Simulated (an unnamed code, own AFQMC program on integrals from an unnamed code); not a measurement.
**The carbon atom (triplet): AFQMC on the coupled-cluster ladder, def2-TZVP**

How near does AFQMC come to the top of the ladder for the carbon atom (triplet)?

Program: unnamed code, Gaussian basis, and an in-house AFQMC program on its integrals; all values are calculated. Level of theory: def2-TZVP, frozen cores. These are calculated values, not measurements.

The runs, in order: Full CI; PBE (unrestricted); r2SCAN (unrestricted); PBE0 (unrestricted); B3LYP (unrestricted); wB97M-V (unrestricted); B2PLYP (unrestricted); CCSD(T) on UHF; Full CI; Full CI (quintet); CCSDT(Q) on UHF; Phaseless AFQMC, CISD trial on UHF; Phaseless AFQMC, single-determinant trial on UHF.

1 further run of the same task is left out (it didn't finish).

**1. The atom**

A free atom, in its lowest state of this spin that the program finds.

1 atom, charge 0, spin multiplicity 3.

**2. Full CI**

in.yaml reads:

```yaml
crystal:
  periodic: [false, false, false]
  atoms:
    - {symbol: C, position_ang: [0.000000, 0.000000, 0.000000]}
basis:
  gaussian: {orbitals: def2-TZVP}
magnetization: {spin_polarized: false, initial_magnetization: 2}
correlation: {method: fci, electrons: outside_noble_gas}
```

Command:

```sh
$ dft run in.yaml --threads 1 --pin off --events-out ev --progress --plain --max-ram 24576MiB --backend cuda --devices 0, --max-vram 18GiB
```

The log of the run:

```text
Functional definition: HF
  name "HF"
  cite "Fock, Z. Phys. 61, 126 (1930) doi:10.1007/BF01340294"
  parent pbe
  exchange = exact_x
  correlation = 0
292 factors; integrals over basis functions are off by at most 3.8e-8 eV
mean field evaluation 1: about -1024.7963 eV, gradient 6.9e0 eV
mean field evaluation 2: about -1024.7963 eV, gradient 6.9e0 eV
mean field evaluation 4: about -1025.5223 eV, gradient 1.2e0 eV
mean field evaluation 8: about -1025.5297 eV, gradient 6.5e-5 eV
mean field evaluation 16: about -1025.5297 eV, gradient 1.1e-4 eV
mean field evaluation 32: about -1025.5297 eV, gradient 1.6e-6 eV
mean field -1025.52967717 eV, -37.6875205072 hartree, gradient 1.6e-6 eV, S^2 2.000000; 3 other end points of the search recorded, 0 dependent functions left out
1 core orbitals not correlated: weight in the atoms' cores, before any rotation towards them, 1.000 or more for the frozen orbitals, at most 0.000 for the correlated occupied ones
reference -1025.52967717 eV, -37.6875205072 hartree; 3, 1 occupied and 27, 29 virtual orbitals, 292 factors
state -1028.08589950 eV, -37.7814599448 hartree
Total energy: -1028.08589950 eV, -37.7814599448 hartree
```

Run time: 9 s. Hardware: 1 × NVIDIA H100 80GB HBM3 with 1 thread of AMD EPYC 7R13 (Zen 3), shared host.

From the report: 23,500 determinants, symmetry B2g.

**3. PBE (unrestricted)**

in.yaml reads:

```yaml
crystal:
  periodic: [false, false, false]
  atoms:
    - {symbol: C, position_ang: [0.000000, 0.000000, 0.000000]}
basis:
  gaussian: {orbitals: def2-TZVP}
magnetization: {spin_polarized: true, initial_magnetization: 2}
hamiltonian: {xc: {name: PBE}}
output: {orbitals: {seedname: orbitals}}
```

Command:

```sh
$ dft run in.yaml --threads 1 --pin off --events-out ev --progress --plain --max-ram 8192MiB --backend cpu
```

The log of the run:

```text
Functional definition: PBE
  name "PBE"
  cite "Perdew, Burke & Ernzerhof, Phys. Rev. Lett. 77, 3865 (1996) doi:10.1103/PhysRevLett.77.3865"
  parent pbe
  parameter kappa = 0.804
  parameter beta = 0.06672455060314922
  exchange = pbe_x(kappa = kappa, mu = beta*pi^2/3)
  correlation = pbe_c(beta = beta)
180 factors; their error is unknown
mean field evaluation 1: about -1028.2214 eV, gradient 6.5e0 eV
mean field evaluation 2: about -1028.3522 eV, gradient 4.6e0 eV
mean field evaluation 4: about -1028.4834 eV, gradient 1.5e-2 eV
mean field evaluation 8: about -1028.4807 eV, gradient 1.4e-4 eV
mean field evaluation 16: about -1028.4807 eV, gradient 8.4e-4 eV
mean field evaluation 32: about -1028.3784 eV, gradient 4.2e0 eV
mean field -1028.48071011 eV, -37.7959689671 hartree, gradient 1.0e-5 eV, S^2 2.002882; 5 other end points of the search recorded, 0 dependent functions left out
reference -1028.48073725 eV, -37.7959699648 hartree; 4, 2 occupied and 27, 29 virtual orbitals, 180 factors
Total energy: -1028.48073725 eV, -37.7959699648 hartree
```

It took 0.46 s on 1 thread of AMD EPYC 7R13 (Zen 3), shared host.

From the report: ⟨S²⟩ of the determinant 2.003 (pure triplet: 2.00).

**4. r2SCAN (unrestricted)**

Changes to in.yaml since step 3:

```diff
@@ -7,3 +7,2 @@
 magnetization: {spin_polarized: true, initial_magnetization: 2}
-hamiltonian: {xc: {name: PBE}}
-output: {orbitals: {seedname: orbitals}}
+hamiltonian: {xc: {name: r2SCAN}}
```

Launched as before.

The log of the run:

```text
Functional definition: r2SCAN
  name "r2SCAN"
  cite "Furness, Kaplan, Ning, Perdew & Sun, J. Phys. Chem. Lett. 11, 8208 (2020) doi:10.1021/acs.jpclett.0c02405"
  cite "Furness, Kaplan, Ning, Perdew & Sun, J. Phys. Chem. Lett. 11, 9248 (2020) doi:10.1021/acs.jpclett.0c03077"
  parent r2scan
  parameter k0 = 0.174
  parameter k1 = 0.065
  parameter a1 = 4.9479
  exchange = r2scan_x(k0 = k0, k1 = k1, a1 = a1)
  correlation = r2scan_c
180 factors; their error is unknown
mean field evaluation 1: about -1029.3131 eV, gradient 5.9e0 eV
mean field evaluation 2: about -1029.4558 eV, gradient 2.5e0 eV
mean field evaluation 4: about -1029.4899 eV, gradient 1.9e-2 eV
mean field evaluation 8: about -1029.4862 eV, gradient 7.0e-4 eV
mean field evaluation 16: about -1029.4862 eV, gradient 3.3e-5 eV
mean field -1029.48622174 eV, -37.8329208382 hartree, gradient 4.8e-5 eV, S^2 2.006269; 1 other end points of the search recorded, 0 dependent functions left out
reference -1029.48623029 eV, -37.8329211522 hartree; 4, 2 occupied and 27, 29 virtual orbitals, 180 factors
Total energy: -1029.48623029 eV, -37.8329211522 hartree
```

Run time: 0.7 s. Hardware: 1 thread of AMD EPYC 7R13 (Zen 3), shared host.

From the report: ⟨S²⟩ of the determinant 2.006 (pure triplet: 2.00).

**5. PBE0 (unrestricted)**

Changes to in.yaml since step 4:

```diff
@@ -7,2 +7,3 @@
 magnetization: {spin_polarized: true, initial_magnetization: 2}
-hamiltonian: {xc: {name: r2SCAN}}
+hamiltonian: {xc: {name: PBE0}}
+output: {orbitals: {seedname: orbitals}}
```

Same command.

The log of the run:

```text
Functional definition: PBE0
  name "PBE0"
  cite "Adamo & Barone, J. Chem. Phys. 110, 6158 (1999) doi:10.1063/1.478522"
  cite "Perdew, Burke & Ernzerhof, Phys. Rev. Lett. 77, 3865 (1996) doi:10.1103/PhysRevLett.77.3865"
  parent pbe
  parameter a = 0.25
  parameter kappa = 0.804
  parameter beta = 0.06672455060314922
  exchange = (1 - a)*pbe_x(kappa = kappa, mu = beta*pi^2/3) + a*exact_x
  correlation = pbe_c(beta = beta)
180 factors; their error is unknown
mean field evaluation 1: about -1028.6204 eV, gradient 4.7e0 eV
mean field evaluation 2: about -1028.7223 eV, gradient 1.5e0 eV
mean field evaluation 4: about -1028.7361 eV, gradient 1.2e-2 eV
mean field evaluation 8: about -1028.7366 eV, gradient 5.1e-4 eV
mean field -1028.73659619 eV, -37.8053726073 hartree, gradient 1.1e-5 eV, S^2 2.003739; 0 other end points of the search recorded, 0 dependent functions left out
reference -1028.73661616 eV, -37.8053733413 hartree; 4, 2 occupied and 27, 29 virtual orbitals, 180 factors
Total energy: -1028.73661616 eV, -37.8053733413 hartree
```

Wall time 0.22 s (1 thread of AMD EPYC 7R13 (Zen 3), shared host).

From the report: ⟨S²⟩ of the determinant 2.004 (pure triplet: 2.00).

**6. B3LYP (unrestricted)**

Changes to in.yaml since step 5:

```diff
@@ -7,3 +7,2 @@
 magnetization: {spin_polarized: true, initial_magnetization: 2}
-hamiltonian: {xc: {name: PBE0}}
-output: {orbitals: {seedname: orbitals}}
+hamiltonian: {xc: {name: B3LYP}}
```

Same command.

The log of the run:

```text
Functional definition: B3LYP
  name "B3LYP"
  cite "Stephens, Devlin, Chabalowski & Frisch, J. Phys. Chem. 98, 11623 (1994) doi:10.1021/j100096a001"
  cite "Becke, Phys. Rev. A 38, 3098 (1988) doi:10.1103/PhysRevA.38.3098"
  cite "Lee, Yang & Parr, Phys. Rev. B 37, 785 (1988) doi:10.1103/PhysRevB.37.785"
  cite "Vosko, Wilk & Nusair, Can. J. Phys. 58, 1200 (1980) doi:10.1139/p80-159"
  parameter a0 = 0.2
  parameter ax = 0.72
  parameter ac = 0.81
  exchange = (1 - a0 - ax)*slater_x + ax*b88_x + a0*exact_x
  correlation = (1 - ac)*vwn_rpa_c + ac*lyp_c
180 factors; their error is unknown
mean field evaluation 1: about -1030.0658 eV, gradient 5.2e0 eV
mean field evaluation 2: about -1030.1778 eV, gradient 2.3e0 eV
mean field evaluation 4: about -1030.2088 eV, gradient 9.2e-3 eV
mean field evaluation 8: about -1030.2087 eV, gradient 5.1e-4 eV
mean field -1030.20870604 eV, -37.8594716465 hartree, gradient 4.4e-6 eV, S^2 2.003703; 0 other end points of the search recorded, 0 dependent functions left out
reference -1030.20886641 eV, -37.8594775398 hartree; 4, 2 occupied and 27, 29 virtual orbitals, 180 factors
Total energy: -1030.20886641 eV, -37.8594775398 hartree
```

Run time: 0.24 s. Hardware: 1 thread of AMD EPYC 7R13 (Zen 3), shared host.

From the report: ⟨S²⟩ of the determinant 2.004 (pure triplet: 2.00).

**7. wB97M-V (unrestricted)**

Changes to in.yaml since step 6:

```diff
@@ -7,2 +7,3 @@
 magnetization: {spin_polarized: true, initial_magnetization: 2}
-hamiltonian: {xc: {name: B3LYP}}
+hamiltonian: {xc: {name: wB97M-V}}
+output: {orbitals: {seedname: orbitals}}
```

Launched as before.

The log of the run (excerpt; [...] marks lines left out):

```text
Functional definition: wB97M-V
  name "wB97M-V"
  cite "Mardirossian & Head-Gordon, J. Chem. Phys. 144, 214110 (2016) doi:10.1063/1.4952647"
  cite "Becke, J. Chem. Phys. 107, 8554 (1997) doi:10.1063/1.475007"
  cite "Vydrov & Van Voorhis, J. Chem. Phys. 133, 244103 (2010) doi:10.1063/1.3521275"
  # Of w^i u^j: cxij and so on, Table III.
[...]
  gx(w, u) = 1 - cx + cx01*u + cx10*w
  gss(w, u) = css00 + css04*u^4 + css10*w + css20*w^2 + css43*w^4*u^3
  gos(w, u) = cos00 + cos10*w + (cos20 + cos21*u)*w^2 + (cos60 + cos61*u)*w^6
[...]
      + integral(e_c_pw_mod_opposite_spin*gos(b97_w_opposite, b97_u_opposite)) + vv10(b, c)
180 factors; their error is unknown
39 factors; integrals over basis functions are off by at most 3.8e-5 eV
[...]
mean field -1029.85264801 eV, -37.8463867550 hartree, gradient 7.0e-5 eV, S^2 2.002195; 0 other end points of the search recorded, 0 dependent functions left out
reference -1029.85267268 eV, -37.8463876618 hartree; 4, 2 occupied and 27, 29 virtual orbitals, 180 factors
Total energy: -1029.85267268 eV, -37.8463876618 hartree
```

It took 0.51 s on 1 thread of AMD EPYC 7R13 (Zen 3), shared host.

From the report: ⟨S²⟩ of the determinant 2.002 (pure triplet: 2.00).

**8. B2PLYP (unrestricted)**

Changes to in.yaml since step 7:

```diff
@@ -7,3 +7,3 @@
 magnetization: {spin_polarized: true, initial_magnetization: 2}
-hamiltonian: {xc: {name: wB97M-V}}
-output: {orbitals: {seedname: orbitals}}
+hamiltonian: {xc: {name: B2PLYP}}
+correlation: {electrons: outside_noble_gas}
```

Launched as before.

The log of the run (excerpt; [...] marks lines left out):

```text
Functional definition: B2PLYP
  name "B2PLYP"
  cite "Grimme, J. Chem. Phys. 124, 034108 (2006) doi:10.1063/1.2148954"
  cite "Becke, Phys. Rev. A 38, 3098 (1988) doi:10.1103/PhysRevA.38.3098"
  cite "Lee, Yang & Parr, Phys. Rev. B 37, 785 (1988) doi:10.1103/PhysRevB.37.785"
[...]
190 factors; integrals over basis functions are off by at most 5.4e-5 eV
[...]
mean field -1028.72490022 eV, -37.8049427882 hartree, gradient 2.0e-6 eV, S^2 2.005648; 0 other end points of the search recorded, 0 dependent functions left out
1 core orbitals not correlated: weight in the atoms' cores, before any rotation towards them, 1.000 or more for the frozen orbitals, at most 0.000 for the correlated occupied ones
reference -1028.72499922 eV, -37.8049464266 hartree; 3, 1 occupied and 27, 29 virtual orbitals, 190 factors
second order -2.22589323 eV of doubles, -0.00000000 eV of singles
Total energy: -1029.32599040 eV, -37.8270324448 hartree
```

Run time: 0.25 s. Hardware: 1 thread of AMD EPYC 7R13 (Zen 3), shared host.

From the report: ⟨S²⟩ of the determinant 2.006 (pure triplet: 2.00).

**9. CCSD(T) on UHF**

in.yaml reads:

```yaml
crystal:
  periodic: [false, false, false]
  atoms:
    - {symbol: C, position_ang: [0.000000, 0.000000, 0.000000]}
basis:
  gaussian: {orbitals: def2-TZVP}
magnetization: {spin_polarized: true, initial_magnetization: 2}
correlation: {method: ccsd_t, electrons: outside_noble_gas, hamiltonian_folder: ham}
```

Command:

```sh
$ dft run in.yaml --threads 1 --pin off --events-out ev --progress --plain --max-ram 24576MiB --backend cuda --devices 0, --max-vram 18GiB
```

The log of the run (excerpt; [...] marks lines left out):

```text
Functional definition: HF
  name "HF"
  cite "Fock, Z. Phys. 61, 126 (1930) doi:10.1007/BF01340294"
  parent pbe
[...]
190 factors; integrals over basis functions are off by at most 5.4e-5 eV
[...]
mean field -1025.66459929 eV, -37.6924788034 hartree, gradient 1.7e-6 eV, S^2 2.009981; 4 other end points of the search recorded, 0 dependent functions left out
1 core orbitals not correlated: weight in the atoms' cores, before any rotation towards them, 1.000 or more for the frozen orbitals, at most 0.000 for the correlated occupied ones
reference -1025.66459929 eV, -37.6924788034 hartree; 3, 1 occupied and 27, 29 virtual orbitals, 190 factors
second order -1.79894479 eV of doubles, -0.00000000 eV of singles
cycle   1  -2.16640659 eV  change   -3.7e-1 eV  update   4.6e-2
[...]
cycle   9  -2.35433588 eV  change    1.8e-6 eV  update   7.0e-7
perturbative correction -0.05525529 eV, -0.0020305946 hartree
Total energy: -1028.07419046 eV, -37.7810296456 hartree
```

Run time: 5.5 s. Hardware: 1 × NVIDIA H100 80GB HBM3 with 1 thread of AMD EPYC 7R13 (Zen 3), shared host.

From the report: ⟨S²⟩ of the determinant 2.010 (pure triplet: 2.00); correlation -2.4096 eV; T1 0.009; largest double amplitude 0.10.

This run also writes the integrals to the folder ham.

(Part 1 of 2 ends here.)
